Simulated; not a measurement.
Molecular dynamics of Mg₂Cu₃Si

Input:

```yaml
crystal:
  lattice:
    - [-2.510739, -4.348728, 0.0]
    - [7.532218, -4.348728, 0.0]
    - [0.0, 0.0, 7.882955]
  atoms:
    - { symbol: Mg, position: [0.0, 0.3333333, 0.061342] }
    - { symbol: Mg, position: [0.0, 0.6666667, 0.561342] }
    - { symbol: Mg, position: [0.0, 0.6666667, 0.938658] }
    - { symbol: Mg, position: [0.0, 0.3333333, 0.438658] }
    - { symbol: Si, position: [0.5, 0.5, 0.0] }
    - { symbol: Si, position: [0.5, 0.5, 0.5] }
    - { symbol: Cu, position: [0.2471752, 0.4157251, 0.75] }
    - { symbol: Cu, position: [0.0, 0.8314501, 0.25] }
    - { symbol: Cu, position: [0.2471752, 0.5842749, 0.25] }
    - { symbol: Cu, position: [0.7528248, 0.4157251, 0.75] }
    - { symbol: Cu, position: [0.0, 0.1685499, 0.75] }
    - { symbol: Cu, position: [0.7528248, 0.5842749, 0.25] }
    - { symbol: Mg, position: [0.5, 0.8333333, 0.061342] }
    - { symbol: Mg, position: [0.5, 0.1666667, 0.561342] }
    - { symbol: Mg, position: [0.5, 0.1666667, 0.938658] }
    - { symbol: Mg, position: [0.5, 0.8333333, 0.438658] }
    - { symbol: Si, position: [0.0, 0.0, 0.0] }
    - { symbol: Si, position: [0.0, 0.0, 0.5] }
    - { symbol: Cu, position: [0.7471752, 0.9157251, 0.75] }
    - { symbol: Cu, position: [0.5, 0.3314501, 0.25] }
    - { symbol: Cu, position: [0.7471752, 0.0842749, 0.25] }
    - { symbol: Cu, position: [0.2528248, 0.9157251, 0.75] }
    - { symbol: Cu, position: [0.5, 0.6685499, 0.75] }
    - { symbol: Cu, position: [0.2528248, 0.0842749, 0.25] }
basis:
  ecutwfc: 420.0
kpoints:
  mp_grid: { grid: [2, 1, 2] }
hamiltonian:
  xc: pbe
scf:
  occupations: { method: fermi_dirac, width: 0.002 }
  lower_state_search: "off"
  max_iter: 76
md:
  timestep: 2
  n_steps: 90
  ensemble: nvt_nose_hoover
  temperature: 1200.0
  initial_velocities: maxwell_boltzmann
  seed: 753397
  nose_hoover: { tau: 100.0, chain_length: 3 }
```

Command:

```bash
$ dft run input.yaml --threads 2 --pin off --max-ram 5120MiB --backend cpu --events-out ev --progress --plain --runs-dir out
```

It starts from an unrelaxed structure (largest force component 0.09 eV/Å).

Output, in part (step lines):

```
md step     0: t =     0.00 fs  T =  1200.0 K  F+E_penalty+E_count = -97440.51532220 eV  E_kin = 3.567576 eV  conserved = -97436.94774623 eV  (17 SCF iters)
md step     1: t =     2.00 fs  T =  1194.5 K  F+E_penalty+E_count = -97440.49931892 eV  E_kin = 3.551309 eV  conserved = -97436.94801140 eV  (14 SCF iters)
md step     2: t =     4.00 fs  T =  1178.4 K  F+E_penalty+E_count = -97440.45177604 eV  E_kin = 3.503348 eV  conserved = -97436.94844734 eV  (12 SCF iters)
md step     3: t =     6.00 fs  T =  1150.6 K  F+E_penalty+E_count = -97440.36910526 eV  E_kin = 3.420833 eV  conserved = -97436.94836154 eV  (13 SCF iters)
md step     4: t =     8.00 fs  T =  1111.6 K  F+E_penalty+E_count = -97440.25264849 eV  E_kin = 3.304727 eV  conserved = -97436.94819281 eV  (13 SCF iters)
md step     5: t =    10.00 fs  T =  1062.2 K  F+E_penalty+E_count = -97440.10534782 eV  E_kin = 3.158008 eV  conserved = -97436.94797918 eV  (9 SCF iters)
md step     6: t =    12.00 fs  T =  1003.9 K  F+E_penalty+E_count = -97439.93095502 eV  E_kin = 2.984501 eV  conserved = -97436.94772714 eV  (8 SCF iters)
md step     7: t =    14.00 fs  T =   938.1 K  F+E_penalty+E_count = -97439.73401085 eV  E_kin = 2.788862 eV  conserved = -97436.94739658 eV  (7 SCF iters)
md step     8: t =    16.00 fs  T =   866.7 K  F+E_penalty+E_count = -97439.52004466 eV  E_kin = 2.576637 eV  conserved = -97436.94703288 eV  (7 SCF iters)
md step     9: t =    18.00 fs  T =   791.8 K  F+E_penalty+E_count = -97439.29513802 eV  E_kin = 2.353931 eV  conserved = -97436.94664923 eV  (6 SCF iters)
md step    10: t =    20.00 fs  T =   715.5 K  F+E_penalty+E_count = -97439.06568311 eV  E_kin = 2.127144 eV  conserved = -97436.94624866 eV  (11 SCF iters)
md step    11: t =    22.00 fs  T =   640.0 K  F+E_penalty+E_count = -97438.83824402 eV  E_kin = 1.902799 eV  conserved = -97436.94585057 eV  (7 SCF iters)
md step    12: t =    24.00 fs  T =   567.5 K  F+E_penalty+E_count = -97438.61929454 eV  E_kin = 1.687309 eV  conserved = -97436.94547301 eV  (4 SCF iters)
md step    13: t =    26.00 fs  T =   500.1 K  F+E_penalty+E_count = -97438.41493825 eV  E_kin = 1.486699 eV  conserved = -97436.94513259 eV  (4 SCF iters)
md step    14: t =    28.00 fs  T =   439.4 K  F+E_penalty+E_count = -97438.23064945 eV  E_kin = 1.306360 eV  conserved = -97436.94484649 eV  (3 SCF iters)
md step    15: t =    30.00 fs  T =   387.1 K  F+E_penalty+E_count = -97438.07102990 eV  E_kin = 1.150823 eV  conserved = -97436.94462835 eV  (3 SCF iters)
md step    16: t =    32.00 fs  T =   344.3 K  F+E_penalty+E_count = -97437.93959516 eV  E_kin = 1.023558 eV  conserved = -97436.94448764 eV  (3 SCF iters)
md step    17: t =    34.00 fs  T =   311.7 K  F+E_penalty+E_count = -97437.83860940 eV  E_kin = 0.926821 eV  conserved = -97436.94443198 eV  (4 SCF iters)
md step    18: t =    36.00 fs  T =   289.8 K  F+E_penalty+E_count = -97437.76898499 eV  E_kin = 0.861565 eV  conserved = -97436.94446358 eV  (3 SCF iters)
md step    19: t =    38.00 fs  T =   278.3 K  F+E_penalty+E_count = -97437.73026264 eV  E_kin = 0.827425 eV  conserved = -97436.94457702 eV  (4 SCF iters)
md step    20: t =    40.00 fs  T =   276.8 K  F+E_penalty+E_count = -97437.72068807 eV  E_kin = 0.822792 eV  conserved = -97436.94476060 eV  (8 SCF iters)
md step    21: t =    42.00 fs  T =   284.2 K  F+E_penalty+E_count = -97437.73738146 eV  E_kin = 0.844972 eV  conserved = -97436.94499886 eV  (4 SCF iters)
md step    22: t =    44.00 fs  T =   299.5 K  F+E_penalty+E_count = -97437.77657464 eV  E_kin = 0.890413 eV  conserved = -97436.94527287 eV  (4 SCF iters)
md step    23: t =    46.00 fs  T =   321.2 K  F+E_penalty+E_count = -97437.83389537 eV  E_kin = 0.954969 eV  conserved = -97436.94556119 eV  (3 SCF iters)
md step    24: t =    48.00 fs  T =   347.9 K  F+E_penalty+E_count = -97437.90468288 eV  E_kin = 1.034200 eV  conserved = -97436.94584349 eV  (3 SCF iters)
md step    25: t =    50.00 fs  T =   378.0 K  F+E_penalty+E_count = -97437.98430529 eV  E_kin = 1.123675 eV  conserved = -97436.94610131 eV  (3 SCF iters)
md step    26: t =    52.00 fs  T =   410.1 K  F+E_penalty+E_count = -97438.06844705 eV  E_kin = 1.219241 eV  conserved = -97436.94631908 eV  (3 SCF iters)
md step    27: t =    54.00 fs  T =   443.1 K  F+E_penalty+E_count = -97438.15333772 eV  E_kin = 1.317245 eV  conserved = -97436.94648748 eV  (3 SCF iters)
md step    28: t =    56.00 fs  T =   475.8 K  F+E_penalty+E_count = -97438.23590264 eV  E_kin = 1.414676 eV  conserved = -97436.94660388 eV  (4 SCF iters)
md step    29: t =    58.00 fs  T =   507.7 K  F+E_penalty+E_count = -97438.31382666 eV  E_kin = 1.509236 eV  conserved = -97436.94666971 eV  (3 SCF iters)
md step    30: t =    60.00 fs  T =   538.0 K  F+E_penalty+E_count = -97438.38553577 eV  E_kin = 1.599320 eV  conserved = -97436.94669032 eV  (8 SCF iters)
md step    31: t =    62.00 fs  T =   566.4 K  F+E_penalty+E_count = -97438.45011617 eV  E_kin = 1.683945 eV  conserved = -97436.94667405 eV  (4 SCF iters)
md step    32: t =    64.00 fs  T =   592.9 K  F+E_penalty+E_count = -97438.50719637 eV  E_kin = 1.762638 eV  conserved = -97436.94662995 eV  (4 SCF iters)
md step    33: t =    66.00 fs  T =   617.3 K  F+E_penalty+E_count = -97438.55678981 eV  E_kin = 1.835277 eV  conserved = -97436.94657751 eV  (5 SCF iters)
md step    34: t =    68.00 fs  T =   639.7 K  F+E_penalty+E_count = -97438.59902083 eV  E_kin = 1.901814 eV  conserved = -97436.94655198 eV  (5 SCF iters)
md step    35: t =    70.00 fs  T =   659.9 K  F+E_penalty+E_count = -97438.63372258 eV  E_kin = 1.961920 eV  conserved = -97436.94656268 eV  (5 SCF iters)
md step    36: t =    72.00 fs  T =   677.7 K  F+E_penalty+E_count = -97438.66031511 eV  E_kin = 2.014871 eV  conserved = -97436.94657726 eV  (5 SCF iters)
md step    37: t =    74.00 fs  T =   692.9 K  F+E_penalty+E_count = -97438.67814185 eV  E_kin = 2.059837 eV  conserved = -97436.94657391 eV  (5 SCF iters)
md step    38: t =    76.00 fs  T =   705.1 K  F+E_penalty+E_count = -97438.68678753 eV  E_kin = 2.096203 eV  conserved = -97436.94654539 eV  (4 SCF iters)
md step    39: t =    78.00 fs  T =   714.3 K  F+E_penalty+E_count = -97438.68620624 eV  E_kin = 2.123708 eV  conserved = -97436.94648953 eV  (4 SCF iters)
md step    40: t =    80.00 fs  T =   720.7 K  F+E_penalty+E_count = -97438.67675496 eV  E_kin = 2.142494 eV  conserved = -97436.94640801 eV  (8 SCF iters)
md step    41: t =    82.00 fs  T =   724.2 K  F+E_penalty+E_count = -97438.65918093 eV  E_kin = 2.153103 eV  conserved = -97436.94630660 eV  (4 SCF iters)
md step    42: t =    84.00 fs  T =   725.3 K  F+E_penalty+E_count = -97438.63457354 eV  E_kin = 2.156435 eV  conserved = -97436.94619257 eV  (3 SCF iters)
md step    43: t =    86.00 fs  T =   724.4 K  F+E_penalty+E_count = -97438.60428959 eV  E_kin = 2.153692 eV  conserved = -97436.94606924 eV  (4 SCF iters)
md step    44: t =    88.00 fs  T =   721.9 K  F+E_penalty+E_count = -97438.56986623 eV  E_kin = 2.146282 eV  conserved = -97436.94594131 eV  (4 SCF iters)
md step    45: t =    90.00 fs  T =   718.4 K  F+E_penalty+E_count = -97438.53293693 eV  E_kin = 2.135742 eV  conserved = -97436.94581503 eV  (3 SCF iters)
md step    46: t =    92.00 fs  T =   714.3 K  F+E_penalty+E_count = -97438.49516126 eV  E_kin = 2.123670 eV  conserved = -97436.94569340 eV  (3 SCF iters)
md step    47: t =    94.00 fs  T =   710.3 K  F+E_penalty+E_count = -97438.45817182 eV  E_kin = 2.111670 eV  conserved = -97436.94557733 eV  (3 SCF iters)
md step    48: t =    96.00 fs  T =   706.8 K  F+E_penalty+E_count = -97438.42353421 eV  E_kin = 2.101304 eV  conserved = -97436.94546818 eV  (3 SCF iters)
md step    49: t =    98.00 fs  T =   704.4 K  F+E_penalty+E_count = -97438.39271121 eV  E_kin = 2.094057 eV  conserved = -97436.94536998 eV  (3 SCF iters)
md step    50: t =   100.00 fs  T =   703.4 K  F+E_penalty+E_count = -97438.36701965 eV  E_kin = 2.091286 eV  conserved = -97436.94528612 eV  (8 SCF iters)
md step    51: t =   102.00 fs  T =   704.4 K  F+E_penalty+E_count = -97438.34757309 eV  E_kin = 2.094160 eV  conserved = -97436.94522049 eV  (4 SCF iters)
md step    52: t =   104.00 fs  T =   707.6 K  F+E_penalty+E_count = -97438.33520911 eV  E_kin = 2.103582 eV  conserved = -97436.94517934 eV  (4 SCF iters)
md step    53: t =   106.00 fs  T =   713.1 K  F+E_penalty+E_count = -97438.33040656 eV  E_kin = 2.120103 eV  conserved = -97436.94516756 eV  (3 SCF iters)
md step    54: t =   108.00 fs  T =   721.1 K  F+E_penalty+E_count = -97438.33320597 eV  E_kin = 2.143837 eV  conserved = -97436.94518886 eV  (3 SCF iters)
md step    55: t =   110.00 fs  T =   731.4 K  F+E_penalty+E_count = -97438.34314852 eV  E_kin = 2.174397 eV  conserved = -97436.94524461 eV  (4 SCF iters)
md step    56: t =   112.00 fs  T =   743.7 K  F+E_penalty+E_count = -97438.35924855 eV  E_kin = 2.210865 eV  conserved = -97436.94533241 eV  (3 SCF iters)
md step    57: t =   114.00 fs  T =   757.4 K  F+E_penalty+E_count = -97438.38000992 eV  E_kin = 2.251797 eV  conserved = -97436.94544909 eV  (3 SCF iters)
md step    58: t =   116.00 fs  T =   772.1 K  F+E_penalty+E_count = -97438.40349000 eV  E_kin = 2.295290 eV  conserved = -97436.94558902 eV  (3 SCF iters)
md step    59: t =   118.00 fs  T =   786.8 K  F+E_penalty+E_count = -97438.42740809 eV  E_kin = 2.339091 eV  conserved = -97436.94574171 eV  (3 SCF iters)
md step    60: t =   120.00 fs  T =   800.8 K  F+E_penalty+E_count = -97438.44929034 eV  E_kin = 2.380736 eV  conserved = -97436.94589546 eV  (8 SCF iters)
md step    61: t =   122.00 fs  T =   813.2 K  F+E_penalty+E_count = -97438.46663880 eV  E_kin = 2.417721 eV  conserved = -97436.94603925 eV  (4 SCF iters)
md step    62: t =   124.00 fs  T =   823.3 K  F+E_penalty+E_count = -97438.47711644 eV  E_kin = 2.447690 eV  conserved = -97436.94616130 eV  (4 SCF iters)
md step    63: t =   126.00 fs  T =   830.4 K  F+E_penalty+E_count = -97438.47874046 eV  E_kin = 2.468633 eV  conserved = -97436.94624803 eV  (4 SCF iters)
md step    64: t =   128.00 fs  T =   833.9 K  F+E_penalty+E_count = -97438.47007826 eV  E_kin = 2.479086 eV  conserved = -97436.94628625 eV  (4 SCF iters)
md step    65: t =   130.00 fs  T =   833.6 K  F+E_penalty+E_count = -97438.45044076 eV  E_kin = 2.478328 eV  conserved = -97436.94626467 eV  (4 SCF iters)
md step    66: t =   132.00 fs  T =   829.7 K  F+E_penalty+E_count = -97438.42005778 eV  E_kin = 2.466562 eV  conserved = -97436.94617274 eV  (4 SCF iters)
md step    67: t =   134.00 fs  T =   822.4 K  F+E_penalty+E_count = -97438.38020077 eV  E_kin = 2.445032 eV  conserved = -97436.94601386 eV  (5 SCF iters)
md step    68: t =   136.00 fs  T =   812.6 K  F+E_penalty+E_count = -97438.33311880 eV  E_kin = 2.415945 eV  conserved = -97436.94582005 eV  (6 SCF iters)
md step    69: t =   138.00 fs  T =   801.3 K  F+E_penalty+E_count = -97438.28169180 eV  E_kin = 2.382175 eV  conserved = -97436.94561136 eV  (6 SCF iters)
md step    70: t =   140.00 fs  T =   789.4 K  F+E_penalty+E_count = -97438.22914027 eV  E_kin = 2.346969 eV  conserved = -97436.94539174 eV  (11 SCF iters)
md step    71: t =   142.00 fs  T =   778.3 K  F+E_penalty+E_count = -97438.17891789 eV  E_kin = 2.313834 eV  conserved = -97436.94516254 eV  (6 SCF iters)
md step    72: t =   144.00 fs  T =   769.1 K  F+E_penalty+E_count = -97438.13460157 eV  E_kin = 2.286401 eV  conserved = -97436.94494187 eV  (5 SCF iters)
md step    73: t =   146.00 fs  T =   762.9 K  F+E_penalty+E_count = -97438.09959428 eV  E_kin = 2.268137 eV  conserved = -97436.94475772 eV  (5 SCF iters)
md step    74: t =   148.00 fs  T =   760.8 K  F+E_penalty+E_count = -97438.07669132 eV  E_kin = 2.261918 eV  conserved = -97436.94463633 eV  (4 SCF iters)
md step    75: t =   150.00 fs  T =   763.4 K  F+E_penalty+E_count = -97438.06768712 eV  E_kin = 2.269641 eV  conserved = -97436.94459388 eV  (4 SCF iters)
md step    76: t =   152.00 fs  T =   770.9 K  F+E_penalty+E_count = -97438.07315177 eV  E_kin = 2.291998 eV  conserved = -97436.94462967 eV  (5 SCF iters)
md step    77: t =   154.00 fs  T =   783.2 K  F+E_penalty+E_count = -97438.09242698 eV  E_kin = 2.328460 eV  conserved = -97436.94472965 eV  (5 SCF iters)
md step    78: t =   156.00 fs  T =   799.7 K  F+E_penalty+E_count = -97438.12382496 eV  E_kin = 2.377464 eV  conserved = -97436.94487157 eV  (4 SCF iters)
md step    79: t =   158.00 fs  T =   819.6 K  F+E_penalty+E_count = -97438.16496268 eV  E_kin = 2.436735 eV  conserved = -97436.94502966 eV  (5 SCF iters)
md step    80: t =   160.00 fs  T =   842.1 K  F+E_penalty+E_count = -97438.21314075 eV  E_kin = 2.503655 eV  conserved = -97436.94518198 eV  (10 SCF iters)
md step    81: t =   162.00 fs  T =   866.3 K  F+E_penalty+E_count = -97438.26567861 eV  E_kin = 2.575591 eV  conserved = -97436.94531450 eV  (5 SCF iters)
md step    82: t =   164.00 fs  T =   891.4 K  F+E_penalty+E_count = -97438.32014340 eV  E_kin = 2.650125 eV  conserved = -97436.94542052 eV  (4 SCF iters)
md step    83: t =   166.00 fs  T =   916.6 K  F+E_penalty+E_count = -97438.37444123 eV  E_kin = 2.725147 eV  conserved = -97436.94550615 eV  (5 SCF iters)
md step    84: t =   168.00 fs  T =   941.4 K  F+E_penalty+E_count = -97438.42677931 eV  E_kin = 2.798827 eV  conserved = -97436.94557895 eV  (5 SCF iters)
md step    85: t =   170.00 fs  T =   965.2 K  F+E_penalty+E_count = -97438.47559876 eV  E_kin = 2.869563 eV  conserved = -97436.94563592 eV  (6 SCF iters)
md step    86: t =   172.00 fs  T =   987.5 K  F+E_penalty+E_count = -97438.51953322 eV  E_kin = 2.935921 eV  conserved = -97436.94568869 eV  (5 SCF iters)
md step    87: t =   174.00 fs  T =  1007.9 K  F+E_penalty+E_count = -97438.55728049 eV  E_kin = 2.996520 eV  conserved = -97436.94574601 eV  (4 SCF iters)
md step    88: t =   176.00 fs  T =  1025.9 K  F+E_penalty+E_count = -97438.58750286 eV  E_kin = 3.049947 eV  conserved = -97436.94580935 eV  (4 SCF iters)
md step    89: t =   178.00 fs  T =  1040.9 K  F+E_penalty+E_count = -97438.60880190 eV  E_kin = 3.094721 eV  conserved = -97436.94587690 eV  (4 SCF iters)
md step    90: t =   180.00 fs  T =  1052.6 K  F+E_penalty+E_count = -97438.61974009 eV  E_kin = 3.129317 eV  conserved = -97436.94594435 eV  (8 SCF iters)
```

All steps were run. The conserved energy stayed within 0.14 meV per atom of its start (net change 0.075 meV per atom), so the integration is sound. The mean temperature of the second half is 32 % below the set value. A run of 0.18 ps of so small a system gives no equilibrium averages. The smearing is very narrow for this mesh. Limits of this set-up: coarse k mesh.

Mean squared displacements from the first frame to the last, about the centre of mass: Mg 0.04 Å², Si 0.04 Å², Cu 0.05 Å².

Last frame:

```xyz
24
Lattice="-2.5107 -4.3487 0.0000 7.5322 -4.3487 0.0000 0.0000 0.0000 7.8830" Properties=species:S:1:pos:R:3
Mg 2.387 -1.490 0.323
Mg 5.206 -3.091 4.349
Mg 5.003 -2.717 7.312
Mg 2.517 -1.388 3.639
Si 2.662 -4.311 -0.102
Si 2.595 -4.295 3.930
Cu 2.760 -2.905 5.808
Cu 6.173 -3.499 1.891
Cu 3.666 -3.431 1.877
Cu 1.364 -5.015 6.062
Cu 1.202 -0.824 6.139
Cu 2.279 -5.622 1.796
Mg 4.907 -5.800 0.382
Mg 0.004 -2.780 4.559
Mg -0.113 -2.912 7.394
Mg 4.965 -5.708 3.380
Si -0.155 -0.094 0.129
Si 0.104 -0.235 4.016
Cu 5.077 -7.173 5.957
Cu 1.220 -3.677 2.240
Cu -1.245 -3.694 1.812
Cu 6.279 -5.211 5.953
Cu 3.887 -5.149 5.886
Cu -0.013 -1.609 1.912
```

Time of the run: 8.2 min on 2 threads of Intel(R) Xeon(R) Platinum 8488C (Sapphire Rapids) (shared host), peak memory 1.2 GiB.
